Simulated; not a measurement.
# Ba2N: lattice vibrations and screening, part 2 of 3

The task, for Ba2N: find the equilibrium cell, compute its response, tighten the relaxation for response calculations and get the zone-centre modes.

DFT LDA, scalar-relativistic, plane waves, PAW. Earlier steps stand in the parts before.

## Step 4: Relaxation repeated from the new cell

Input file input.yaml:

```yaml
crystal:
  lattice:
    - [1.9282299734, 1.1132640942, 7.3937857933]
    - [-1.9282299734, 1.1132640942, 7.3937857933]
    - [0.0, -2.2265281885, 7.3937857933]
  atoms:
    - { symbol: Ba, position: [0.2669700635, 0.2669700635, 0.2669700635] }
    - { symbol: Ba, position: [0.7330299365, 0.7330299365, 0.7330299365] }
    - { symbol: "N", position: [0.0, 0.0, 0.0] }
basis:
  ecutwfc: 420
kpoints:
  mp_grid: { grid: [12, 12, 12] }
hamiltonian:
  xc: lda
scf:
  occupations: { method: gaussian, width: 0.1 }
output:
  forces: true
  stress: true
  eigenvalues: true
  write_density: true
  write_potential: true
  elf: true
  volumetric_format: npy
relax:
  adjacent_minimum: "off"
  f_tol: 0.005
  max_steps: 80
  cell: { stress_tol: 0.05 }
```

Run with:

```
> dft run input.yaml --threads 1 --pin off --max-ram 3072MiB --backend cpu --events-out ev --progress --plain --runs-dir out
```

The log of the run:

```text
Warning: RAYON_NUM_THREADS=1 ignored (pool sized by the plan → 1); use --threads N
basis.fft_grid_basis auto: the FFT boxes are laid along the combinations [[1, -1, 0], [0, 1, 0], [0, -1, 1]] of the cell's own vectors, 3.856, 7.722 and 3.856 Å long. The dense box has 27×54×27 points. Along the cell's own vectors, as sized, it would have 54×54×54, 4.00 times as many. Of the 12 symmetry operations that the crystal satisfies within crystal.symmetry.tolerance (time reversal apart; of a slab, those that keep its plane) the dense box along the cell's own vectors carries 12, and the one as laid loses 8 of those. basis.fft_grid_basis: typed keeps the cell's own vectors: state it where this run's energies or levels are differenced outside the engine with another run's, or held beside a run that keeps those vectors. Those combinations have planes normal to reciprocal vector 3, as the cell's own vectors have. Each planar average written beside output.write_density, output.write_potential has a row for each plane of the box: 27. The volumetric files lie along those combinations, not along the cell's own vectors: a cube or XSF file states them, and fields.json those of NumPy files.
Engine: dft, x86_64-unknown-linux-gnu
Pseudopotentials: kind: paw
Pseudopotential: Ba, paw, valence charge 10, recommended cutoff 420 eV (normal), Ba.paw
Pseudopotential: N, paw, valence charge 5, recommended cutoff 420 eV (normal), N.paw
Functional definition: SPW92
  exchange = slater_x
  correlation = pw_c
Crystal: 3 atoms, lattice volume = 95.230 Å³
Basis set: ecut = 420 eV, 1891 PW (Γ), FFT grids on a1−a2, a2, −a2+a3
Bands: 17, of which v1, the nominal top of the filled ones, is band 13 counted from 1 (12 counted from 0)
Symmetry: 12 space group operations
Space group: R-3m (ITA 166), of the structure as read, at distance tolerance 4.6e-5 Å
k-points: 189 of 1728
Non-local potential: Ba, projectors of the file, l = 0: 3, l = 1: 2, l = 2: 2, l = 3: 2
Non-local potential: N, projectors of the file, l = 0: 2, l = 1: 2, l = 2: 1
PAW form: soft (Blöchl's): semilocal exchange-correlation on the pseudo side does not see the compensation charge
PAW frozen core: Ba, regenerated for the run's functional, and the local potential with it (the file was generated under x = pbe(κ = 0.804, μ = 0.2195149727645171), c = pbe(β = 0.06672455060314922))
PAW frozen core: N, regenerated for the run's functional, and the local potential with it (the file was generated under x = pbe(κ = 0.804, μ = 0.2195149727645171), c = pbe(β = 0.06672455060314922))
PAW one-centre angular grid: Ba, 194 points (default); XC on 64 Gauss nodes
PAW one-centre angular grid: N, 110 points (default); XC on 64 Gauss nodes
Initial density: superposition of atomic densities (neutral atoms: chi_scale 0, normalization atom), corrected by the library's trained network
Initial wavefunctions: pseudopotential atomic-orbital guess
Functional: x = slater, c = lda
SCF iter   1: F=—  HF=-11934.795143 eV  |F-HF|=—  |Δ(HF+E_count)|=         —  Δρ=1.31e-2  dr2=2.63e-1  ethr=1.77e-3  ⟨swp⟩=6.8  Hψ=19703  notcnv=0
preconditioner: auto → Kerker (q_TF=auto, 2.183 Å⁻¹)  [metal: Δε(μ)=0.010 eV  Ē_g=10.964 eV  σ=0.100 eV  W_gap=0.06  n_scr=16 (ndim 8)  ℏωp=17.4 eV  f_vac=0.000  D(μ)=2.35/eV (n_scr^D=16)]
SCF iter   2: F=—  HF=-11934.755640 eV  |F-HF|=—  |Δ(HF+E_count)|=   3.95e-2  Δρ=6.40e-3  dr2=3.33e-2  ethr=1.05e-3  ⟨swp⟩=2.8  Hψ=6449  notcnv=0  defer=21
SCF iter   3: F=—  HF=-11934.750255 eV  |F-HF|=—  |Δ(HF+E_count)|=   5.38e-3  Δρ=2.03e-3  dr2=4.56e-3  ethr=1.33e-4  ⟨swp⟩=2.0  Hψ=3869  notcnv=0  defer=21
SCF iter   4: F=—  HF=-11934.749541 eV  |F-HF|=—  |Δ(HF+E_count)|=   7.14e-4  Δρ=3.85e-4  dr2=5.32e-4  ethr=1.82e-5  ⟨swp⟩=1.2  Hψ=3366  notcnv=0  defer=21
SCF iter   5: F=—  HF=-11934.749507 eV  |F-HF|=—  |Δ(HF+E_count)|=   3.41e-5  Δρ=1.68e-4  dr2=1.20e-4  ethr=2.13e-6  ⟨swp⟩=2.2  Hψ=4136  notcnv=0  defer=21
SCF iter   6: F=—  HF=-11934.749489 eV  |F-HF|=—  |Δ(HF+E_count)|=   1.86e-5  Δρ=4.66e-5  dr2=5.60e-6  ethr=4.79e-7  ⟨swp⟩=1.5  Hψ=3305  notcnv=0  defer=21
SCF iter   7: F=—  HF=-11934.749487 eV  |F-HF|=—  |Δ(HF+E_count)|=   1.15e-6  Δρ=8.01e-6  dr2=9.06e-8  ethr=4.00e-10  ⟨swp⟩=9.2  Hψ=27443  notcnv=0
SCF iter   8: F=-11934.749487 eV  HF=-11934.749487 eV  |F-HF|=1.60e-9  |Δ(HF+E_count)|=   1.22e-8  Δρ=1.88e-6  dr2=6.20e-9  ethr=3.62e-10  ⟨swp⟩=6.3  Hψ=20111  notcnv=0
SCF 1 converged in 8 iterations: F = -11934.749487 eV  dr2 = 6.20e-9
relax step   1: F+E_penalty+E_count = -11934.74948740 eV  Δ(F+E_penalty+E_count) = +0.000e0 eV  max|allowed force component| = 1.798e-4 eV/Å  Δτ_max = 0.0000 Å  P = -0.005 GPa  Ω = 95.230 Å³  (8 SCF iters, dr2 threshold 1.00e-7 eV, accepted)
Initial density: handed on by an earlier stage of this run
Initial wavefunctions: pseudopotential atomic-orbital guess (no wavefunctions were taken with the density)
iter 1 solved again at ethr=1.53e-6 eV; its pass at ethr=3.10e-3 eV (dr2=3.82e-4 eV) is discarded
SCF iter   1: F=—  HF=-11934.749487 eV  |F-HF|=—  |Δ(HF+E_count)|=         —  Δρ=2.52e-6  dr2=1.27e-8  ethr=1.53e-6  ⟨swp⟩=2.9  Hψ=27016  notcnv=0
eigensolver tolerance schedule: the retry pair's looser diagonalisation over-reported the residual by 30174.02 of it (diagonalisation noise at an unbounded share of the residual, at the tolerance the schedule requests for it); recorded, not acted on — ethr = c·dr2/N_el stays at c = 1.0e-1
preconditioner: auto → Kerker (q_TF=auto, 2.183 Å⁻¹)  [metal: Δε(μ)=0.003 eV  Ē_g=11.018 eV  σ=0.100 eV  W_gap=0.01  n_scr=16 (ndim 8)  ℏωp=17.4 eV  f_vac=0.000  D(μ)=2.27/eV (n_scr^D=16)]
SCF iter   2: F=—  HF=-11934.749487 eV  |F-HF|=—  |Δ(HF+E_count)|=   4.40e-7  Δρ=1.39e-6  dr2=2.76e-9  ethr=5.06e-11  ⟨swp⟩=3.0  Hψ=7828  notcnv=0
SCF iter   3: F=—  HF=-11934.749487 eV  |F-HF|=—  |Δ(HF+E_count)|=  1.09e-10  Δρ=7.65e-7  dr2=1.04e-9  ethr=1.10e-11  ⟨swp⟩=1.0  Hψ=3213  notcnv=0
SCF iter   4: F=—  HF=-11934.749487 eV  |F-HF|=—  |Δ(HF+E_count)|=  1.89e-10  Δρ=2.42e-7  dr2=1.36e-10  ethr=4.17e-12  ⟨swp⟩=2.6  Hψ=5574  notcnv=0
SCF iter   5: F=—  HF=-11934.749487 eV  |F-HF|=—  |Δ(HF+E_count)|=  1.09e-11  Δρ=2.31e-7  dr2=5.16e-11  ethr=1.00e-12  ⟨swp⟩=6.5  Hψ=15912  notcnv=0
SCF iter   6: F=-11934.749487 eV  HF=-11934.749487 eV  |F-HF|=1.46e-11  |Δ(HF+E_count)|=  1.64e-11  Δρ=1.07e-7  dr2=2.36e-11  ethr=1.00e-12  ⟨swp⟩=5.6  Hψ=13386  notcnv=0
SCF 2 converged in 6 iterations: F = -11934.749487 eV  dr2 = 2.36e-11
relax step   2: F+E_penalty+E_count = -11934.74948741 eV  Δ(F+E_penalty+E_count) = -2.085e-9 eV  max|allowed force component| = 2.376e-4 eV/Å  Δτ_max = 0.0000 Å  P = -0.005 GPa  Ω = 95.230 Å³  stress off target by 6.08e-3 GPa  SCF on the basis re-selected at this cell (its energy is not comparable with the rows above)  (6 SCF iters)
basis re-selected at this cell: Δ(F+E_penalty+E_count) = -2.085e-9 eV, ΔP = -0.000 GPa vs the last step (what re-selecting the basis moved, of the pressure what is left beyond the Pulay correction that the steps carried, after the strain that the cell walked since its last selection, with what the two solves' SCF thresholds leave and, on support functions, any second-order correction that the steps lacked; it is no measure of the basis error at this ecutwfc). This SCF's stress stands 6.08e-3 GPa from its target on what of the cell is left free (relax.cell.stress_tol is 5.00e-2 GPa) and its largest allowed force component is 2.38e-4 eV/Å (relax.f_tol is 5.00e-3 eV/Å): within both
SCF converged after 6 iterations
Free energy (F): -11934.749487 eV
Harris-Foulkes:  -11934.749487 eV  (|F-HF|=1.46e-11)
Internal energy: -11934.738154 eV  (E = F + TS)
E sigma→0 (E₀):  -11934.743821 eV
Entropy (-TS):   -0.011334 eV (-3.778 meV/atom)
Fermi energy:    8.498649 eV
--- Per-component energies (eV) ---
  E_band       = -92.506711
  E_kinetic    = 468.855600
  E_local      = -1198.011000  (includes V_loc(G=0)·N_el)
  E_nonlocal   = 168.513888
  E_hartree    = 457.223264
  E_xc         = -394.537276
  E_vxc        = -349.496689  (∫ρ·V_xc dr)
  E_paw        = -10233.185873  (= ΣΔE_a)
  E_vpaw       = -96.815040  (= ΣTr[D̂ρ^β])
  E_aug_tail   = 0.000081  (compensation charges beyond the density's cutoff)
  E_ewald      = -1204.241914
  E_core_change = 0.645075  (= ΣΔE_core)
  E_smearing   = -0.011334  (= −TS)
  E_closure    = 0.000000  (closes the sum)
  Σ components = -11934.749487   (vs F -11934.749487, Δ=0.00e0)
--- Forces (eV/Å), atoms counted from 1 ---
  atom   1  Ba     0.00000000     0.00000000    -0.00023756
  atom   2  Ba     0.00000000    -0.00000000     0.00023756
  atom   3  N     -0.00000000     0.00000000    -0.00000000
  max |Σ_I F_I| component: 5.78e-19 eV/Å
--- Stress (GPa, compression-positive) ---
       -0.005178       0.000000       0.000000
        0.000000      -0.005178       0.000000
        0.000000       0.000000      -0.006077
  P = ⅓ Tr σ = -0.0055 GPa (-0.055 kbar)
--- Band table (eV; the first three rows and the last of 189) ---
  k-point 0: bands = ["-19.5420", "-19.3187", "-6.2720", "-4.1003", "-4.0838", "-4.0838", "-3.9630", "-3.9630", "-2.2290", "5.4855", "6.3423", "6.3423", "7.0735", "10.0418", "10.4589", "11.0818", "11.0818"]
  k-point 1: bands = ["-19.5268", "-19.3102", "-6.2547", "-4.2507", "-4.1257", "-4.1047", "-4.0539", "-3.9686", "-2.1630", "5.6306", "6.1751", "6.3839", "7.3891", "10.1234", "10.1796", "10.9652", "11.2023"]
  k-point 2: bands = ["-19.4841", "-19.2873", "-6.2224", "-4.5941", "-4.3521", "-4.2241", "-4.0668", "-3.9977", "-2.0744", "5.8676", "6.1777", "6.4857", "7.8541", "9.6311", "10.4335", "10.7196", "11.4976"]
  k-point 188: bands = ["-19.5367", "-19.3245", "-6.2123", "-4.2434", "-4.0793", "-4.0793", "-3.9678", "-3.9678", "-2.1488", "5.3996", "6.3474", "6.3474", "7.8374", "8.9399", "10.6489", "11.1323", "11.1323"]
--- Relaxed structure (1 steps of the walk, 1 accepted, 1 SCFs on fresh bases) ---
  F+E_penalty+E_count = -11934.74948741 eV   max|allowed force component| = 2.376e-4 eV/Å   (the final SCF, on the basis selected at the relaxed cell)
  cell:  # Å, volume = 95.2303 Å³
    - [1.9282299734271395, 1.113264094200998, 7.393785793302509]
    - [-1.9282299734271395, 1.113264094200998, 7.393785793302509]
    - [0.0, -2.226528188451995, 7.393785793294981]
  atoms:
    - { symbol: Ba, position: [0.2669700635, 0.2669700635, 0.26697006349999997] }
    - { symbol: Ba, position: [0.7330299364999999, 0.7330299364999999, 0.7330299364999999] }
    - { symbol: N, position: [0.0, 0.0, 0.0] }
```

Run time: 95 s. Hardware: 1 thread of Intel Xeon at 2.50GHz (Skylake/Cascade Lake), shared host; peak memory 0.58 GiB.

Step by step:

| step | E - E(step 1) (eV/cell) | largest force component (eV/Å) | pressure (GPa) | volume (Å³) |
| --- | --- | --- | --- | --- |
| 1 | 0.0000 | 0.0002 | -0.01 | 95.23 |
| 2 | 0.0000 | 0.0002 | -0.01 | 95.23 |

Step 1 is the start. Step 2 repeats the geometry before it on a plane-wave basis chosen anew for that cell, so its energy need not be comparable with the rows above.

Lengths and angles in the start's conventional setting:

|  | before | after | change |
| --- | --- | --- | --- |
| a (Å) | 3.856 | 3.856 | 0.0 % |
| b (Å) | 3.856 | 3.856 | 0.0 % |
| c (Å) | 22.181 | 22.181 | 0.0 % |
| volume (Å³/atom) | 31.74 | 31.74 | 0.0 % |
| shortest distance (Å) | 2.669 | 2.669 | 0.0 % |
| space group (0.01 Å) | R-3m | R-3m | same |

The run keeps the 12 symmetry operations of the start, so it could not have lowered the symmetry.

The maps below are laid out on this run's own conventional cell (a, b, c = 3.856, 3.856, 22.181 Å).

Density in a lattice plane of the grid's cell (edges 3.86 and 22.18 Å, at 0.000 of the third edge), which holds Ba and N.

Ten even steps from '0' (0.03 e/Å³) to '9' (3.50 e/Å³):
```
000100
000000
000000
000000
230003
320002
000000
000100
000000
000000
000000
000100
000000
320002
230003
000000
000000
000000
000100
930003
```
Columns run along the first of these edges and rows up along the second, over one cell in 6 and 20 even steps from the bottom left corner. Atoms in the plane (fractional): Ba at (0.00, 0.27), Ba at (1.00, 0.73), N at (0.00, 0.00).

ELF in the same plane.

Values, 12 rows by 6 columns:
```
0.12 0.07 0.49 0.80 0.49 0.07
0.20 0.25 0.36 0.38 0.35 0.25
0.20 0.84 0.48 0.03 0.48 0.84
0.17 0.09 0.34 0.54 0.34 0.09
0.03 0.08 0.49 0.68 0.49 0.08
0.61 0.52 0.36 0.28 0.36 0.52
0.03 0.08 0.49 0.68 0.49 0.08
0.17 0.09 0.34 0.54 0.34 0.09
0.20 0.84 0.48 0.03 0.48 0.84
0.20 0.25 0.35 0.38 0.36 0.25
0.12 0.07 0.49 0.80 0.49 0.07
0.02 0.81 0.35 0.04 0.35 0.81
```
Columns run along the first of these edges and rows up along the second, over one cell in 6 and 12 even steps from the bottom left corner. Atoms in the plane (fractional): Ba at (0.00, 0.27), Ba at (1.00, 0.73), N at (0.00, 0.00).

Both are smooth fields of the valence electrons: close to the nuclei they are not physical.

The highest ELF values outside the cores: 0.83 in the shell around N, 0.7 Å from N; 0.61 between the atoms, 3.1 Å from Ba.

(Continued in part 3 of 3.)
